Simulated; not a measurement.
**MoH+ (singlet): correlated methods under varied settings at distance Mo1–H2 = 1.793 Å**

Aim: run MoH+ (singlet) at one geometry under a spread of methods and options, and see what each costs and gives.

Computed with an electronic-structure code, Gaussian basis. Level: the settings change from run to run.

62 further runs of the same task are left out: 41 for a known fault of the program, 19 that didn't finish, 2 set aside as unsound or not needed.

### Step 1. What is computed

The geometry derives from a PBE0/def2-TZVP stationary point (not a proven minimum). One bond is set to the value named and the two fragments are kept rigid. No spin-orbit coupling is included. Elements past krypton take def2 core potentials.

2 atoms, charge 1, spin multiplicity 1.

Atoms are counted from 1 here; the program's logs count them from 0.

Bond lengths: Mo1–H2 1.793 Å.

As a file:

```xyz
2
charge 1, multiplicity 1
Mo    0.00000    0.00000    0.00000
H     0.00000    0.00000    1.79300
```

### Step 2. BCCD on RHF/def2-SVP

Contents of in.yaml:

```yaml
crystal:
  periodic: [false, false, false]
  atoms:
    - {symbol: Mo, position_ang: [0.000000, 0.000000, 0.000000]}
    - {symbol: H, position_ang: [0.000000, 0.000000, 1.793000]}
basis:
  gaussian: {orbitals: def2-SVP, point_charges: [{charge: -0.50, position_ang: [3.245, 0.361, -0.093]}]}
total_charge: 1
magnetization: {spin_polarized: false}
correlation: {method: bccd, electrons: outside_noble_gas}
```

Command:

```sh
$ dft run in.yaml --threads 1 --pin off --events-out ev --progress --plain --max-ram 2393MiB
```

What it wrote:

```text
Functional definition: HF
  name "HF"
  cite "Fock, Z. Phys. 61, 126 (1930) doi:10.1007/BF01340294"
  parent pbe
  exchange = exact_x
  correlation = 0
382 factors; integrals over basis functions are off by at most 1.6e-3 eV
mean field evaluation 1: about -1841.9358 eV, gradient 2.2e1 eV
mean field evaluation 2: about -1841.9399 eV, gradient 2.2e1 eV
mean field evaluation 4: about -1843.0171 eV, gradient 1.5e0 eV
mean field evaluation 8: about -1843.0439 eV, gradient 2.4e-1 eV
mean field evaluation 16: about -1844.5376 eV, gradient 1.3e-1 eV
mean field evaluation 32: about -1843.0438 eV, gradient 2.4e-1 eV
mean field evaluation 64: about -1843.0452 eV, gradient 1.0e-5 eV
mean field evaluation 96: about -1844.5353 eV, gradient 2.1e-2 eV
mean field evaluation 128: about -1844.5365 eV, gradient 1.5e-1 eV
mean field evaluation 160: about -1844.5268 eV, gradient 8.8e-1 eV
mean field evaluation 192: about -1844.3170 eV, gradient 9.7e-1 eV
mean field evaluation 224: about -1844.5339 eV, gradient 1.2e-1 eV
mean field evaluation 256: about -1844.5305 eV, gradient 6.8e-2 eV
mean field evaluation 288: about -1844.5372 eV, gradient 2.6e-2 eV
mean field evaluation 320: about -1840.7291 eV, gradient 1.4e1 eV
mean field evaluation 352: about -1844.5278 eV, gradient 3.6e-3 eV
mean field evaluation 384: about -1843.7107 eV, gradient 4.1e0 eV
mean field evaluation 416: about -1844.0935 eV, gradient 3.3e0 eV
mean field evaluation 448: about -1832.1062 eV, gradient 1.0e1 eV
mean field evaluation 480: about -1842.3534 eV, gradient 3.0e0 eV
mean field evaluation 512: about -1842.0011 eV, gradient 1.2e0 eV
mean field evaluation 544: about -1844.2468 eV, gradient 7.0e-1 eV
mean field evaluation 576: about -1843.7643 eV, gradient 1.6e0 eV
mean field evaluation 608: about -1843.7981 eV, gradient 2.4e-3 eV
mean field evaluation 640: about -1843.0087 eV, gradient 1.1e0 eV
mean field evaluation 672: about -1841.9162 eV, gradient 7.4e-2 eV
mean field evaluation 704: about -1844.3182 eV, gradient 1.0e-2 eV
mean field evaluation 736: about -1840.4518 eV, gradient 2.9e-2 eV
mean field evaluation 768: about -1843.0754 eV, gradient 1.8e-1 eV
mean field evaluation 800: about -1842.0704 eV, gradient 7.1e0 eV
mean field evaluation 832: about -1844.2467 eV, gradient 1.3e0 eV
mean field evaluation 864: about -1843.7981 eV, gradient 9.3e-3 eV
mean field evaluation 896: about -1843.9613 eV, gradient 1.3e-2 eV
mean field evaluation 928: about -1842.0941 eV, gradient 2.2e0 eV
mean field evaluation 960: about -1842.1194 eV, gradient 2.5e0 eV
mean field evaluation 992: about -1840.5274 eV, gradient 2.7e0 eV
mean field evaluation 1024: about -1842.7375 eV, gradient 1.8e0 eV
mean field evaluation 1056: about -1842.3889 eV, gradient 1.0e0 eV
mean field evaluation 1088: about -1844.5369 eV, gradient 3.1e-2 eV
mean field evaluation 1120: about -1842.5502 eV, gradient 6.8e-1 eV
mean field evaluation 1152: about -1844.3006 eV, gradient 4.4e-1 eV
mean field evaluation 1184: about -1841.6058 eV, gradient 4.1e0 eV
mean field evaluation 1216: about -1841.9415 eV, gradient 3.0e0 eV
mean field evaluation 1248: about -1827.8755 eV, gradient 2.9e1 eV
mean field evaluation 1280: about -1843.0353 eV, gradient 9.7e-3 eV
mean field evaluation 1312: about -1843.0349 eV, gradient 3.7e-1 eV
mean field evaluation 1344: about -1824.5720 eV, gradient 2.7e1 eV
mean field evaluation 1376: about -1844.2767 eV, gradient 1.5e-1 eV
mean field evaluation 1408: about -1843.9613 eV, gradient 3.8e-4 eV
mean field evaluation 1440: about -1842.1479 eV, gradient 3.0e0 eV
mean field evaluation 1472: about -1842.2506 eV, gradient 3.8e0 eV
mean field evaluation 1504: about -1842.2461 eV, gradient 2.0e0 eV
mean field evaluation 1536: about -1843.0449 eV, gradient 4.0e-2 eV
mean field evaluation 1568: about -1843.9613 eV, gradient 4.7e-4 eV
mean field evaluation 1600: about -1844.2082 eV, gradient 9.0e-1 eV
mean field evaluation 1632: about -1834.8601 eV, gradient 3.3e1 eV
mean field evaluation 1664: about -1841.9941 eV, gradient 3.1e-2 eV
mean field -1844.53712842 eV, -67.7854891973 hartree, gradient 2.7e-6 eV, S^2 0.000000; 28 other end points of the search recorded, 0 dependent functions left out; unrestricted orbitals would lower it
mean field evaluation 1696: about -1843.0446 eV, gradient 5.6e-2 eV
mean field evaluation 1728: about -1844.6663 eV, gradient 8.9e-1 eV
mean field evaluation 1760: about -1846.1614 eV, gradient 1.7e-1 eV
mean field evaluation 1792: about -1843.3391 eV, gradient 1.9e0 eV
mean field evaluation 1824: about -1846.1075 eV, gradient 2.2e-1 eV
mean field evaluation 1856: about -1845.8651 eV, gradient 1.2e0 eV
mean field evaluation 1888: about -1845.9634 eV, gradient 1.2e0 eV
mean field evaluation 1920: about -1845.5359 eV, gradient 7.0e-1 eV
mean field evaluation 1952: about -1845.4088 eV, gradient 3.7e-1 eV
mean field evaluation 1984: about -1846.1686 eV, gradient 3.3e-1 eV
determinant -1844.53712842 eV, -67.7854891973 hartree, with singles and doubles -1847.24431912 eV, -67.8849766207 hartree
determinant -1844.52777602 eV, -67.7851455028 hartree, with singles and doubles -1847.23977822 eV, -67.8848097453 hartree
determinant -1844.31820949 eV, -67.7774440749 hartree, with singles and doubles -1847.09012525 eV, -67.8793101002 hartree
determinant -1844.31819585 eV, -67.7774435738 hartree, with singles and doubles -1847.09010976 eV, -67.8793095310 hartree
determinant -1844.26589109 eV, -67.7755214094 hartree, with singles and doubles -1847.04306746 eV, -67.8775807584 hartree
determinant -1843.96126931 eV, -67.7643267651 hartree, with singles and doubles -1847.02649522 eV, -67.8769717399 hartree
determinant -1843.79806092 eV, -67.7583289677 hartree, with singles and doubles -1846.87938061 eV, -67.8715653775 hartree
determinant -1843.07541511 eV, -67.7317722238 hartree, with singles and doubles -1845.72338353 eV, -67.8290832685 hartree
determinant -1843.04515840 eV, -67.7306603102 hartree, with singles and doubles -1846.40448692 eV, -67.8541133566 hartree
determinant -1843.03527144 eV, -67.7302969712 hartree, with singles and doubles -1845.67493361 eV, -67.8273027667 hartree
determinant -1842.43551401 eV, -67.7082562921 hartree, with singles and doubles -1845.46848367 eV, -67.8197158714 hartree
determinant -1842.35741409 eV, -67.7053861730 hartree, with singles and doubles -1845.36757340 eV, -67.8160074875 hartree
determinant -1841.99598031 eV, -67.6921037267 hartree, with singles and doubles -1845.88246161 eV, -67.8349292802 hartree
determinant -1841.91082692 eV, -67.6889743972 hartree, with singles and doubles -1845.20998392 eV, -67.8102161807 hartree
determinant -1844.53712842 eV, -67.7854891973 hartree, with singles and doubles -1847.25397821 eV, -67.8853315856 hartree
determinant -1844.52777602 eV, -67.7851455028 hartree, with singles and doubles -1847.24978850 eV, -67.8851776164 hartree
determinant -1844.31820949 eV, -67.7774440749 hartree, with singles and doubles -1847.10304809 eV, -67.8797850060 hartree
determinant -1844.31819585 eV, -67.7774435738 hartree, with singles and doubles -1847.10306277 eV, -67.8797855452 hartree
determinant -1844.26589109 eV, -67.7755214094 hartree, with singles and doubles -1847.06149045 eV, -67.8782577907 hartree
determinant -1843.96126931 eV, -67.7643267651 hartree, with singles and doubles -1847.05453807 eV, -67.8780022954 hartree
determinant -1843.79806092 eV, -67.7583289677 hartree, with singles and doubles -1846.93160147 eV, -67.8734844590 hartree
determinant -1843.04515840 eV, -67.7306603102 hartree, with singles and doubles -1846.59532577 eV, -67.8611265549 hartree
unrestricted determinant -1846.16958499 eV, -67.8454808695 hartree, S^2 1.9987
4 core orbitals not correlated: weight in the atoms' cores, before any rotation towards them, 0.999 or more for the frozen orbitals, at most 0.000 for the correlated occupied ones
reference -1844.53712842 eV, -67.7854891973 hartree; 3, 3 occupied and 29, 29 virtual orbitals, 382 factors
second order -2.08960064 eV of doubles, -0.00000000 eV of singles
cycle   1  -2.71381424 eV  change    3.0e-3 eV  update   1.4e-2
cycle   2  -2.71072659 eV  change    3.1e-3 eV  update   2.6e-3
cycle   3  -2.71052321 eV  change    2.0e-4 eV  update   1.2e-3
cycle   4  -2.71022104 eV  change    3.0e-4 eV  update   6.0e-4
cycle   5  -2.71033501 eV  change   -1.1e-4 eV  update   4.0e-4
cycle   6  -2.71038512 eV  change   -5.0e-5 eV  update   2.5e-4
cycle   7  -2.71044294 eV  change   -5.8e-5 eV  update   1.7e-4
cycle   8  -2.71049357 eV  change   -5.1e-5 eV  update   1.2e-4
cycle   9  -2.71049764 eV  change   -4.1e-6 eV  update   8.4e-5
cycle  10  -2.71049261 eV  change    5.0e-6 eV  update   6.1e-5
cycle  11  -2.71049180 eV  change    8.1e-7 eV  update   5.0e-5
cycle  12  -2.71048981 eV  change    2.0e-6 eV  update   4.2e-5
cycle  13  -2.71049059 eV  change   -7.8e-7 eV  update   3.5e-5
cycle  14  -2.71048266 eV  change    7.9e-6 eV  update   2.8e-5
cycle  15  -2.71048030 eV  change    2.4e-6 eV  update   2.0e-5
cycle  16  -2.71047681 eV  change    3.5e-6 eV  update   1.5e-5
cycle  17  -2.71047822 eV  change   -1.4e-6 eV  update   1.2e-5
cycle  18  -2.71048100 eV  change   -2.8e-6 eV  update   8.4e-6
cycle  19  -2.71048246 eV  change   -1.5e-6 eV  update   5.8e-6
Total energy: -1847.24761089 eV, -67.8850975906 hartree
```

Wall time 5 s (1 thread of Arm Neoverse V2, shared host).

From the report: correlation -2.7105 eV; largest double amplitude 0.09.

### Step 3. BCCD on RHF/def2-SVPD

Contents of in.yaml:

```yaml
crystal:
  periodic: [false, false, false]
  atoms:
    - {symbol: Mo, position_ang: [0.000000, 0.000000, 0.000000]}
    - {symbol: H, position_ang: [0.000000, 0.000000, 1.793000]}
basis:
  gaussian: {orbitals: def2-SVPD}
total_charge: 1
magnetization: {spin_polarized: false}
correlation: {method: bccd, electrons: valence}
output: {forces: true}
```

Launched as before.

What it wrote:

```text
Functional definition: HF
  name "HF"
  cite "Fock, Z. Phys. 61, 126 (1930) doi:10.1007/BF01340294"
  parent pbe
  exchange = exact_x
  correlation = 0
406 factors; integrals over basis functions are off by at most 1.6e-3 eV
mean field evaluation 1: about -1839.4278 eV, gradient 2.3e1 eV
mean field evaluation 2: about -1839.4299 eV, gradient 2.3e1 eV
mean field evaluation 4: about -1840.5853 eV, gradient 1.6e0 eV
mean field evaluation 8: about -1840.6094 eV, gradient 2.8e-4 eV
mean field evaluation 16: about -1841.9480 eV, gradient 4.0e0 eV
mean field evaluation 32: about -1840.6051 eV, gradient 5.0e-1 eV
mean field evaluation 64: about -1840.7553 eV, gradient 8.4e-2 eV
mean field evaluation 96: about -1841.9566 eV, gradient 2.0e-6 eV
mean field evaluation 128: about -1841.9867 eV, gradient 9.1e-1 eV
mean field evaluation 160: about -1842.1777 eV, gradient 2.0e-1 eV
mean field evaluation 192: about -1841.9211 eV, gradient 1.2e0 eV
mean field evaluation 224: about -1833.1699 eV, gradient 2.6e1 eV
mean field evaluation 256: about -1840.1864 eV, gradient 2.7e0 eV
mean field evaluation 288: about -1841.1779 eV, gradient 9.8e0 eV
mean field evaluation 320: about -1841.7876 eV, gradient 2.5e0 eV
mean field evaluation 352: about -1841.5322 eV, gradient 2.4e-2 eV
mean field evaluation 384: about -1840.6747 eV, gradient 2.2e0 eV
mean field evaluation 416: about -1839.2281 eV, gradient 4.0e0 eV
mean field evaluation 448: about -1840.7523 eV, gradient 1.1e-2 eV
mean field evaluation 480: about -1839.8497 eV, gradient 6.8e-1 eV
mean field evaluation 512: about -1840.7523 eV, gradient 2.2e-2 eV
mean field evaluation 544: about -1840.7523 eV, gradient 1.1e-2 eV
mean field evaluation 576: about -1827.3034 eV, gradient 2.2e1 eV
mean field evaluation 608: about -1830.4845 eV, gradient 2.8e1 eV
mean field evaluation 640: about -1841.5322 eV, gradient 1.3e-2 eV
mean field evaluation 672: about -1840.6094 eV, gradient 8.5e-4 eV
mean field evaluation 704: about -1841.5322 eV, gradient 2.4e-6 eV
mean field evaluation 736: about -1840.7511 eV, gradient 3.2e-1 eV
mean field evaluation 768: about -1841.6998 eV, gradient 4.6e0 eV
mean field evaluation 800: about -1838.1195 eV, gradient 2.0e1 eV
mean field evaluation 832: about -1840.7523 eV, gradient 8.2e-4 eV
mean field evaluation 864: about -1841.9566 eV, gradient 3.2e-2 eV
mean field evaluation 896: about -1840.6093 eV, gradient 4.0e-2 eV
mean field evaluation 928: about -1840.4258 eV, gradient 1.5e1 eV
mean field evaluation 960: about -1840.7522 eV, gradient 4.9e-2 eV
mean field evaluation 992: about -1822.5829 eV, gradient 2.3e1 eV
mean field evaluation 1024: about -1841.9566 eV, gradient 1.6e-2 eV
mean field -1842.17967517 eV, -67.6988543882 hartree, gradient 1.9e-6 eV, S^2 0.000000; 20 other end points of the search recorded, 0 dependent functions left out; unrestricted orbitals would lower it
mean field evaluation 1056: about -1843.8080 eV, gradient 1.6e-1 eV
mean field evaluation 1088: about -1840.6094 eV, gradient 1.8e-6 eV
mean field evaluation 1120: about -1843.6516 eV, gradient 1.1e-1 eV
mean field evaluation 1152: about -1843.6997 eV, gradient 3.3e0 eV
mean field evaluation 1184: about -1842.8760 eV, gradient 5.1e-1 eV
mean field evaluation 1216: about -1843.8197 eV, gradient 4.6e-2 eV
mean field evaluation 1248: about -1842.4128 eV, gradient 7.3e-1 eV
mean field evaluation 1280: about -1843.6505 eV, gradient 2.2e-4 eV
mean field evaluation 1312: about -1843.6505 eV, gradient 2.5e-4 eV
mean field evaluation 1344: about -1840.1696 eV, gradient 2.9e0 eV
determinant -1842.17967517 eV, -67.6988543882 hartree, with singles and doubles -1848.92626451 eV, -67.9467869734 hartree
determinant -1841.95658200 eV, -67.6906558655 hartree, with singles and doubles -1848.78548260 eV, -67.9416133338 hartree
determinant -1841.53217925 eV, -67.6750593520 hartree, with singles and doubles -1848.54817389 eV, -67.9328923995 hartree
determinant -1840.75228297 eV, -67.6463986926 hartree, with singles and doubles -1847.56160862 eV, -67.8966367947 hartree
determinant -1840.60935150 eV, -67.6411460579 hartree, with singles and doubles -1847.84015058 eV, -67.9068730226 hartree
determinant -1840.18313625 eV, -67.6254829363 hartree, with singles and doubles -1847.28613332 eV, -67.8865132638 hartree
determinant -1839.85374773 eV, -67.6133781314 hartree, with singles and doubles -1847.62892524 eV, -67.8991106345 hartree
determinant -1839.80468494 eV, -67.6115751070 hartree, with singles and doubles -1847.28724655 eV, -67.8865541743 hartree
determinant -1842.17967517 eV, -67.6988543882 hartree, with singles and doubles -1848.93364421 eV, -67.9470581723 hartree
determinant -1841.95658200 eV, -67.6906558655 hartree, with singles and doubles -1848.79418358 eV, -67.9419330889 hartree
determinant -1841.53217925 eV, -67.6750593520 hartree, with singles and doubles -1848.56095162 eV, -67.9333619726 hartree
determinant -1840.60935150 eV, -67.6411460579 hartree, with singles and doubles -1847.89180491 eV, -67.9087712845 hartree
determinant -1841.53217925 eV, -67.6750593520 hartree, with singles and doubles -1848.54537506 eV, -67.9327895444 hartree
determinant -1841.53217925 eV, -67.6750593520 hartree, with singles and doubles -1848.56095017 eV, -67.9333619190 hartree
determinant -1839.85374773 eV, -67.6133781314 hartree, with singles and doubles -1847.61690182 eV, -67.8986687820 hartree
determinant -1839.80468494 eV, -67.6115751070 hartree, with singles and doubles -1847.28563071 eV, -67.8864947933 hartree
unrestricted determinant -1843.82096596 eV, -67.7591707121 hartree, S^2 2.0023
reference -1842.17967517 eV, -67.6988543882 hartree; 7, 7 occupied and 35, 35 virtual orbitals, 406 factors
second order -6.08982556 eV of doubles, -0.00000000 eV of singles
cycle   1  -6.73768880 eV  change    1.6e-2 eV  update   1.2e-2
cycle   2  -6.74027818 eV  change   -2.6e-3 eV  update   3.1e-3
cycle   3  -6.74081629 eV  change   -5.4e-4 eV  update   1.3e-3
cycle   4  -6.74051920 eV  change    3.0e-4 eV  update   6.5e-4
cycle   5  -6.74101416 eV  change   -4.9e-4 eV  update   3.9e-4
cycle   6  -6.74108085 eV  change   -6.7e-5 eV  update   1.9e-4
cycle   7  -6.74109745 eV  change   -1.7e-5 eV  update   1.0e-4
cycle   8  -6.74110096 eV  change   -3.5e-6 eV  update   5.7e-5
cycle   9  -6.74110176 eV  change   -7.9e-7 eV  update   3.8e-5
cycle  10  -6.74107706 eV  change    2.5e-5 eV  update   2.4e-5
cycle  11  -6.74107539 eV  change    1.7e-6 eV  update   1.4e-5
cycle  12  -6.74107488 eV  change    5.1e-7 eV  update   8.6e-6
cycle  13  -6.74107720 eV  change   -2.3e-6 eV  update   5.2e-6
cycle  14  -6.74107900 eV  change   -1.8e-6 eV  update   3.3e-6
cycle  15  -6.74107802 eV  change    9.8e-7 eV  update   2.1e-6
cycle  16  -6.74107682 eV  change    1.2e-6 eV  update   1.4e-6
cycle  17  -6.74107591 eV  change    9.1e-7 eV  update   9.8e-7
cycle  18  -6.74107557 eV  change    3.4e-7 eV  update   6.7e-7
cycle  19  -6.74107529 eV  change    2.8e-7 eV  update   5.4e-7
cycle  20  -6.74107542 eV  change   -1.4e-7 eV  update   4.6e-7
cycle  21  -6.74107541 eV  change    1.6e-8 eV  update   4.1e-7
cycle   1  -6.74107572 eV  update   3.9e-7
cycle   2  -6.74107588 eV  change   -1.5e-7 eV  update   3.7e-7
cycle   3  -6.74107607 eV  change   -2.0e-7 eV  update   3.4e-7
cycle   4  -6.74107619 eV  change   -1.2e-7 eV  update   3.2e-7
cycle   5  -6.74107620 eV  change   -1.1e-8 eV  update   3.0e-7
cycle   6  -6.74107610 eV  change    1.0e-7 eV  update   2.6e-7
the calculation of the forces begins
Total energy: -1848.92075127 eV, -67.9465843657 hartree
Atom 0 at     0.000000     0.000000     0.000000 Å, force     0.000000    -0.000002     1.647879 eV/Å
Atom 1 at     0.000000     0.000000     1.793000 Å, force    -0.000000     0.000002    -1.647879 eV/Å
Dipole moment:     0.000000    -0.000000    -0.478269 e Å
```

Run time: 8 s. Hardware: 1 thread of Arm Neoverse V2, shared host.

From the report: correlation -6.7411 eV; largest double amplitude 0.08.

[end of part 1 of 2]
